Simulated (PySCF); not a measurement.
**LiGe (quartet): the SCF solver's settings**

The same problem is solved with other solver options, one edit a run.

Program: PySCF 2.14.0. Level of theory: method and basis as typed in the scripts. These are calculated values, not measurements.

6 further runs of the same task are left out: 6 that didn't finish.

### Step 1. Starting geometry

LiGe (quartet): 2 atoms, charge 0, spin multiplicity 4.

Bond lengths: Li1–Ge2 2.445 Å.

### Step 2. Base script

The input, input.py:

```python
from pyscf import gto, dft

mol = gto.M(
    atom='Li 0 0 0; Ge 0 0 2.445',
    basis='sbkjc',
    ecp={'Li': 'sbkjc', 'Ge': 'sbkjc'},
    charge=0,
    spin=3,
    verbose=4,
)
mf = dft.UKS(mol, xc='olyp')
mf.kernel()
mf.stability(internal=True, external=True)
mf.dip_moment()
print('orbital energies (hartree):', [e[max(0, n-3):n+3].round(4) for e, n in zip(mf.mo_energy, mol.nelec)])
```

On the command line:

```console
OMP_NUM_THREADS=1 python input.py
```

Its log is not repeated here.

In short: E(SCF) = -4.005877 Eh, 7 cycles, ⟨S²⟩ = 3.751, μ = 5.47 D, internal stable; real -> complex stable; UHF/UKS -> GHF/GKS unstable.

The bond length is a typed value, not an optimised one. The quartet is typed in the script; nothing here shows that it is the ground state.

### Step 3. Point-group symmetry on

Variant 1 changes point-group symmetry: off → on.

Edit input.py of step 2 so:

```diff
@@ -8,2 +8,3 @@
     spin=3,
+    symmetry=True,
     verbose=4,
```

On the command line:

```console
OMP_NUM_THREADS=1 python input.py
```

The program printed, shortened:

```text
[lines on the frontier levels of each cycle are left out]
PySCF version 2.14.0

[INPUT] verbose = 4
[INPUT] num. atoms = 2
[INPUT] num. electrons = 5
[INPUT] charge = 0
[INPUT] spin (= nelec alpha-beta = 2S) = 3
[INPUT] symmetry True subgroup None
[INPUT] Mole.unit = angstrom
[INPUT] Symbol           X                Y                Z      unit          X                Y                Z       unit  Magmom
[INPUT]  1 Li     0.000000000000   0.000000000000   0.000000000000 AA    0.000000000000   0.000000000000   0.000000000000 Bohr   0.0
[INPUT]  2 Ge     0.000000000000   0.000000000000   2.445000000000 AA    0.000000000000   0.000000000000   4.620380374562 Bohr   0.0

nuclear repulsion = 0.865729588417178
point group symmetry = Coov
symmetry origin: [0.         0.         4.22434777]
symmetry axis x: [1. 0. 0.]
symmetry axis y: [0. 1. 0.]
symmetry axis z: [0. 0. 1.]
num. orbitals of irrep A1 = 8
num. orbitals of irrep E1x = 4
num. orbitals of irrep E1y = 4
number of shells = 8
number of NR pGTOs = 36
number of NR cGTOs = 16
basis = sbkjc
ecp = {'Li': 'sbkjc', 'Ge': 'sbkjc'}

******** <class 'pyscf.dft.uks_symm.SymAdaptedUKS'> ********
method = SymAdaptedUKS
initial guess = minao
damping factor = 0
level_shift factor = 0
DIIS = <class 'pyscf.scf.diis.CDIIS'>
diis_start_cycle = 1
diis_space = 8
diis_damp = 0
SCF conv_tol = 1e-09
SCF conv_tol_grad = None
SCF max_cycles = 50
direct_scf = True
direct_scf_tol = 1e-13
number electrons alpha = 4  beta = 1
XC library pyscf.dft.libxc version 7.0.0
    S. Lehtola, C. Steigemann, M. J.T. Oliveira, and M. A.L. Marques.,  SoftwareX 7, 1–5 (2018)
XC functionals = olyp
    N. C. Handy and A. J. Cohen.,  Mol. Phys. 99, 403 (2001)
    C. Lee, W. Yang, and R. G. Parr.,  Phys. Rev. B 37, 785 (1988)
    B. Miehlich, A. Savin, H. Stoll, and H. Preuss.,  Chem. Phys. Lett. 157, 200 (1989)
radial grids:
    Treutler-Ahlrichs [JCP 102, 346 (1995); DOI:10.1063/1.469408] (M4) radial grids

becke partition: Becke, JCP 88, 2547 (1988); DOI:10.1063/1.454033
pruning grids: <function nwchem_prune>
grids dens level: 3
symmetrized grids: True
atomic radii adjust function: <function treutler_atomic_radii_adjust>
small_rho_cutoff = 0
Freeze 0 electrons in irreps []
    5 free electrons in irreps A1 E1x E1y
Set gradient conv threshold to 3.16228e-05
tot grids = 34368
init E= -3.87036105314289

cycle= 1 E= -3.99998230526733  delta_E= -0.13  |g|= 0.0507  |ddm|= 1.28
cycle= 2 E= -4.00245418542911  delta_E= -0.00247  |g|= 0.0405  |ddm|= 0.339
cycle= 3 E= -4.00572609757925  delta_E= -0.00327  |g|= 0.00843  |ddm|= 0.175
cycle= 4 E= -4.00587121199421  delta_E= -0.000145  |g|= 0.00161  |ddm|= 0.0364
cycle= 5 E= -4.00587653362647  delta_E= -5.32e-06  |g|= 4.5e-05  |ddm|= 0.00698
cycle= 6 E= -4.00587653733167  delta_E= -3.71e-09  |g|= 9.14e-06  |ddm|= 0.000185
cycle= 7 E= -4.00587653750346  delta_E= -1.72e-10  |g|= 4.17e-07  |ddm|= 3.53e-05
Extra cycle  E= -4.00587653750351  delta_E= -4.26e-14  |g|= 5.3e-07  |ddm|= 4.31e-06
converged SCF energy = -4.00587653750351  <S^2> = 3.7505066  2S+1 = 4.0002533
uhf_internal: lowest eigs of H = [0.17633372 0.27152171 0.31157898]
<class 'pyscf.dft.uks_symm.SymAdaptedUKS'> wavefunction is stable in the internal stability analysis

WARN: QR decomposition removed 1 vectors.

uhf_real2complex: lowest eigs of H = [1.53488558e-17 9.42215365e-02 1.04070689e-01]
<class 'pyscf.dft.uks_symm.SymAdaptedUKS'> wavefunction is stable in the real -> complex stability analysis
uhf_external: lowest eigs of H = [-6.22985435 -2.24492022 -0.38616085]
<class 'pyscf.dft.uks_symm.SymAdaptedUKS'> wavefunction has an UHF/UKS -> GHF/GKS instability
Dipole moment(X, Y, Z, Debye):  0.00000,  0.00000, -5.46528
orbital energies (hartree): [array([-0.1581, -0.1271, -0.1271, -0.0724, -0.023 , -0.023 ]), array([-0.3404, -0.0972, -0.0739, -0.0739])]
```

It took 2.6 s on 1 thread of Arm Neoverse V1, shared host.

Outcome: E(SCF) = -4.005877 Eh (no change), 7 cycles, ⟨S²⟩ = 3.751, μ = 5.47 D, internal stable; real -> complex stable; UHF/UKS -> GHF/GKS unstable (within the imposed point group only).

With symmetry on, only rotations that keep the point group are tested. A lower solution that breaks the symmetry may exist.

### Step 4. Damping 0.95

Variant 2 changes damping: none → 0.95.

Edit input.py of step 2 so:

```diff
@@ -11,2 +11,4 @@
 mf = dft.UKS(mol, xc='olyp')
+mf.damp = 0.95
+mf.diis_start_cycle = 8
 mf.kernel()
```

On the command line:

```console
OMP_NUM_THREADS=1 python input.py
```

The program printed:

```text
[... 7 set-up lines left out, the same as in an earlier log ...]
[INPUT] symmetry False subgroup None
[... 12 set-up lines left out, the same as in an earlier log ...]
******** <class 'pyscf.dft.uks.UKS'> ********
method = UKS
[... 1 set-up line left out, the same as in an earlier log ...]
damping factor = 0.95
[... 2 set-up lines left out, the same as in an earlier log ...]
diis_start_cycle = 8
[... 20 set-up lines left out, the same as in an earlier log ...]
symmetrized grids: False
[... 4 set-up lines left out, the same as in an earlier log ...]
init E= -3.87036105314289
[... the frontier-level lines of each cycle are left out ...]

cycle= 1 E= -3.99998230526733  delta_E= -0.13  |g|= 0.0507  |ddm|= 1.28

cycle= 2 E= -4.00105937150136  delta_E= -0.00108  |g|= 0.0457  |ddm|= 0.0203

cycle= 3 E= -4.00190527822849  delta_E= -0.000846  |g|= 0.0414  |ddm|= 0.018

cycle= 4 E= -4.00257732024401  delta_E= -0.000672  |g|= 0.0376  |ddm|= 0.0161

cycle= 5 E= -4.00311666934568  delta_E= -0.000539  |g|= 0.0342  |ddm|= 0.0145

cycle= 6 E= -4.00355338241593  delta_E= -0.000437  |g|= 0.0313  |ddm|= 0.0131

cycle= 7 E= -4.00390988734011  delta_E= -0.000357  |g|= 0.0287  |ddm|= 0.0119
cycle= 8 E= -4.005119849057  delta_E= -0.00121  |g|= 0.0192  |ddm|= 0.197
cycle= 9 E= -4.00471334657817  delta_E= 0.000407  |g|= 0.0234  |ddm|= 0.15
cycle= 10 E= -4.00586923503147  delta_E= -0.00116  |g|= 0.00185  |ddm|= 0.0876
cycle= 11 E= -4.0058765104542  delta_E= -7.28e-06  |g|= 9.67e-05  |ddm|= 0.00757
cycle= 12 E= -4.00587653641098  delta_E= -2.6e-08  |g|= 2.32e-05  |ddm|= 0.000576
cycle= 13 E= -4.00587653749926  delta_E= -1.09e-09  |g|= 1.56e-06  |ddm|= 7.98e-05
cycle= 14 E= -4.00587653750407  delta_E= -4.81e-12  |g|= 6.64e-08  |ddm|= 6.31e-06
Extra cycle  E= -4.00587653750409  delta_E= -2.22e-14  |g|= 4.06e-08  |ddm|= 5.89e-07
converged SCF energy = -4.00587653750409  <S^2> = 3.7505066  2S+1 = 4.0002533
uhf_internal: lowest eigs of H = [0.08917042 0.08926514 0.17334046]
<class 'pyscf.dft.uks.UKS'> wavefunction is stable in the internal stability analysis

WARN: QR decomposition removed 1 vectors.

WARN: QR decomposition removed 1 vectors.

uhf_real2complex: lowest eigs of H = [0.05468246 0.05468246 0.08569549]
<class 'pyscf.dft.uks.UKS'> wavefunction is stable in the real -> complex stability analysis
uhf_external: lowest eigs of H = [-6.22975434 -4.63333972 -4.63333853]
<class 'pyscf.dft.uks.UKS'> wavefunction has an UHF/UKS -> GHF/GKS instability
Dipole moment(X, Y, Z, Debye): -0.00000, -0.00000, -5.46530
orbital energies (hartree): [array([-0.1581, -0.1271, -0.1271, -0.0724, -0.023 , -0.023 ]), array([-0.3404, -0.0972, -0.0739, -0.0739])]
```

Run time: 2.8 s. Hardware: 1 thread of Arm Neoverse V1, shared host.

Outcome: E(SCF) = -4.005877 Eh (no change), 14 cycles, ⟨S²⟩ = 3.751, μ = 5.47 D, internal stable; real -> complex stable; UHF/UKS -> GHF/GKS unstable.

The script also starts DIIS later, which adds to the count of cycles.

### Step 5. Cycle limit 8

Variant 3 changes cycle limit: 50 → 8.

Edit input.py of step 2 so:

```diff
@@ -11,2 +11,3 @@
 mf = dft.UKS(mol, xc='olyp')
+mf.max_cycle = 8
 mf.kernel()
```

On the command line:

```console
OMP_NUM_THREADS=1 python input.py
```

The program printed:

```text
[... 31 set-up lines left out, the same as in an earlier log ...]
SCF max_cycles = 8
[... 20 set-up lines left out, the same as in an earlier log ...]
init E= -3.87036105314289
[... the frontier-level lines of each cycle are left out ...]

cycle= 1 E= -3.99998230526733  delta_E= -0.13  |g|= 0.0507  |ddm|= 1.28
cycle= 2 E= -4.0024541854291  delta_E= -0.00247  |g|= 0.0405  |ddm|= 0.339
cycle= 3 E= -4.00572609757925  delta_E= -0.00327  |g|= 0.00843  |ddm|= 0.175
cycle= 4 E= -4.00587121199421  delta_E= -0.000145  |g|= 0.00161  |ddm|= 0.0364
cycle= 5 E= -4.00587653362647  delta_E= -5.32e-06  |g|= 4.5e-05  |ddm|= 0.00698
cycle= 6 E= -4.00587653733167  delta_E= -3.71e-09  |g|= 9.14e-06  |ddm|= 0.000185
cycle= 7 E= -4.00587653750346  delta_E= -1.72e-10  |g|= 4.17e-07  |ddm|= 3.53e-05
Extra cycle  E= -4.00587653750351  delta_E= -4.35e-14  |g|= 5.3e-07  |ddm|= 4.31e-06
converged SCF energy = -4.00587653750351  <S^2> = 3.7505066  2S+1 = 4.0002533
uhf_internal: lowest eigs of H = [0.08916778 0.08917191 0.17334404]
<class 'pyscf.dft.uks.UKS'> wavefunction is stable in the internal stability analysis

WARN: QR decomposition removed 1 vectors.

WARN: QR decomposition removed 1 vectors.

uhf_real2complex: lowest eigs of H = [0.05468269 0.05468269 0.08570693]
<class 'pyscf.dft.uks.UKS'> wavefunction is stable in the real -> complex stability analysis
uhf_external: lowest eigs of H = [-6.22975808 -4.63334316 -4.63334218]
<class 'pyscf.dft.uks.UKS'> wavefunction has an UHF/UKS -> GHF/GKS instability
Dipole moment(X, Y, Z, Debye):  0.00000,  0.00000, -5.46528
orbital energies (hartree): [array([-0.1581, -0.1271, -0.1271, -0.0724, -0.023 , -0.023 ]), array([-0.3404, -0.0972, -0.0739, -0.0739])]
```

Run time: 2.6 s. Hardware: 1 thread of Arm Neoverse V1, shared host.

Outcome: E(SCF) = -4.005877 Eh (no change), 7 cycles, ⟨S²⟩ = 3.751, μ = 5.47 D, internal stable; real -> complex stable; UHF/UKS -> GHF/GKS unstable.

### Step 6. Smearing width 0.01 hartree

Variant 4 changes smearing width: none → 0.01 hartree; step after the SCF: stability → none.

Edit input.py of step 2 so:

```diff
@@ -1,2 +1,2 @@
-from pyscf import gto, dft
+from pyscf import gto, dft, scf
 
@@ -11,4 +11,4 @@
 mf = dft.UKS(mol, xc='olyp')
+mf = scf.addons.smearing_(mf, sigma=0.01, method='fermi')
 mf.kernel()
-mf.stability(internal=True, external=True)
 mf.dip_moment()
```

On the command line:

```console
OMP_NUM_THREADS=1 python input.py
```

The program printed:

```text
[... 20 set-up lines left out, the same as in an earlier log ...]
******** <class 'pyscf.scf.smearing.SmearingUKS'> ********
method = SmearingUKS
[... 30 set-up lines left out, the same as in an earlier log ...]
init E= -3.87036105314289
    sigma = 0.01  Optimized mu = -0.107459635162  entropy = 3.54456649128
    Total E(T) = -3.97233355540735  Free energy = -4.00777922032018  E0 = -3.99005638786377
cycle= 1 E= -3.97233355540735  delta_E= -0.102  |g|= 0.0661  |ddm|= 1.12
    sigma = 0.01  Optimized mu = -0.137636654374  entropy = 3.7343697338
    Total E(T) = -3.96958424626814  Free energy = -4.0069279436061  E0 = -3.98825609493712
cycle= 2 E= -3.96958424626814  delta_E= 0.00275  |g|= 0.0671  |ddm|= 0.24
    sigma = 0.01  Optimized mu = -0.117918375034  entropy = 3.68977247973
    Total E(T) = -3.97418007308536  Free energy = -4.01107779788262  E0 = -3.99262893548399
cycle= 3 E= -3.97418007308536  delta_E= -0.0046  |g|= 0.0167  |ddm|= 0.169
    sigma = 0.01  Optimized mu = -0.119631412159  entropy = 3.654093915
    Total E(T) = -3.97476056907205  Free energy = -4.011301508222  E0 = -3.99303103864702
cycle= 4 E= -3.97476056907205  delta_E= -0.00058  |g|= 0.00272  |ddm|= 0.0355
    sigma = 0.01  Optimized mu = -0.119451006321  entropy = 3.66139542713
    Total E(T) = -3.97469161063112  Free energy = -4.01130556490239  E0 = -3.99299858776676
cycle= 5 E= -3.97469161063112  delta_E= 6.9e-05  |g|= 0.000843  |ddm|= 0.00584
    sigma = 0.01  Optimized mu = -0.11929661121  entropy = 3.65980343498
    Total E(T) = -3.97470804838121  Free energy = -4.01130608273097  E0 = -3.99300706555609
cycle= 6 E= -3.97470804838121  delta_E= -1.64e-05  |g|= 6.44e-05  |ddm|= 0.00215
    sigma = 0.01  Optimized mu = -0.119291516504  entropy = 3.66044691888
    Total E(T) = -3.97470161555127  Free energy = -4.01130608474003  E0 = -3.99300385014565
cycle= 7 E= -3.97470161555127  delta_E= 6.43e-06  |g|= 6.37e-06  |ddm|= 0.000271
    sigma = 0.01  Optimized mu = -0.119293357734  entropy = 3.66027628027
    Total E(T) = -3.97470332216931  Free energy = -4.01130608497197  E0 = -3.99300470357064
cycle= 8 E= -3.97470332216931  delta_E= -1.71e-06  |g|= 1.59e-06  |ddm|= 6.99e-05
    sigma = 0.01  Optimized mu = -0.119292969699  entropy = 3.66029076931
    Total E(T) = -3.97470317728183  Free energy = -4.01130608497492  E0 = -3.99300463112837
cycle= 9 E= -3.97470317728183  delta_E= 1.45e-07  |g|= 2.08e-07  |ddm|= 6.38e-06
    sigma = 0.01  Optimized mu = -0.11929295471  entropy = 3.66029130089
    Total E(T) = -3.97470317196608  Free energy = -4.01130608497493  E0 = -3.99300462847051
cycle= 10 E= -3.97470317196608  delta_E= 5.32e-09  |g|= 7.22e-08  |ddm|= 2.37e-07
    sigma = 0.01  Optimized mu = -0.119292950008  entropy = 3.66029134634
    Total E(T) = -3.97470317151159  Free energy = -4.01130608497494  E0 = -3.99300462824327
cycle= 11 E= -3.97470317151159  delta_E= 4.54e-10  |g|= 5.07e-08  |ddm|= 3.32e-08
    sigma = 0.01  Optimized mu = -0.119292925216  entropy = 3.6602915341
    Total E(T) = -3.97470316963388  Free energy = -4.01130608497493  E0 = -3.99300462730441
Extra cycle  E= -3.97470316963388  delta_E= 1.88e-09  |g|= 6.72e-08  |ddm|= 2.08e-07
converged SCF energy = -3.97470316963388  <S^2> = -1.9539925e-14  2S+1 = 1
Dipole moment(X, Y, Z, Debye):  0.00000,  0.00000, -4.76387
orbital energies (hartree): [array([-0.1328, -0.1131, -0.1131, -0.0637, -0.0161, -0.0161]), array([-0.3887, -0.1328, -0.1131, -0.1131])]
```

Run time: 1.3 s. Hardware: 1 thread of Arm Neoverse V1, shared host.

Result: E(SCF) = -3.974703 Eh, 11 cycles, ⟨S²⟩ = 0.000, μ = 4.76 D.

Smearing with one chemical potential does not keep the typed spin. The energy is that at the smeared occupations, without the entropy term. Smearing with one chemical potential need not keep the typed spin, and ⟨S²⟩ has no meaning at fractional occupations. Both spins end with the same levels: the smearing has lost the typed open shell.

### Step 7. Side by side

```csv
run,E(SCF) (hartree),from base (eV),cycles,"gap, α spin (eV)",SCF dipole (D),after the SCF
base,-4.005877,0,7,1.49,5.47,unstable: UHF/UKS -> GHF/GKS
point-group symmetry on,-4.005877,0.0000,7,1.49,5.47,unstable: UHF/UKS -> GHF/GKS (point group kept)
damping 0.95,-4.005877,0.0000,14,1.49,5.47,unstable: UHF/UKS -> GHF/GKS
cycle limit 8,-4.005877,0.0000,7,1.49,5.47,unstable: UHF/UKS -> GHF/GKS
smearing width 0.01 hartree,-3.974703,not comparable,11,n/a,4.76,n/a
```

Wall time on 1 thread of Arm Neoverse V1, shared host, start-up included: base 2.6 s; point-group symmetry on 2.6 s; damping 0.95 2.8 s; cycle limit 8 2.6 s; smearing width 0.01 hartree 1.3 s.

Distance from each run's final energy (log10 hartree) by cycle:

```
                        run  cycle 1  cycle 2  cycle 3  cycle 5  cycle 8  cycle 12
                       base     -2.2     -2.5     -3.8     -8.4     done      done
    point-group symmetry on     -2.2     -2.5     -3.8     -8.4     done      done
               damping 0.95     -2.2     -2.3     -2.4     -2.6     -3.1      -9.0
              cycle limit 8     -2.2     -2.5     -3.8     -8.4     done      done
smearing width 0.01 hartree     -2.6     -2.3     -3.3     -4.9     -6.8      done
```

**Reading.** With point-group symmetry on or damping 0.95 or cycle limit 8 the SCF ends at the base energy. The base needs 7 cycles and the run with damping 0.95 needs 14.
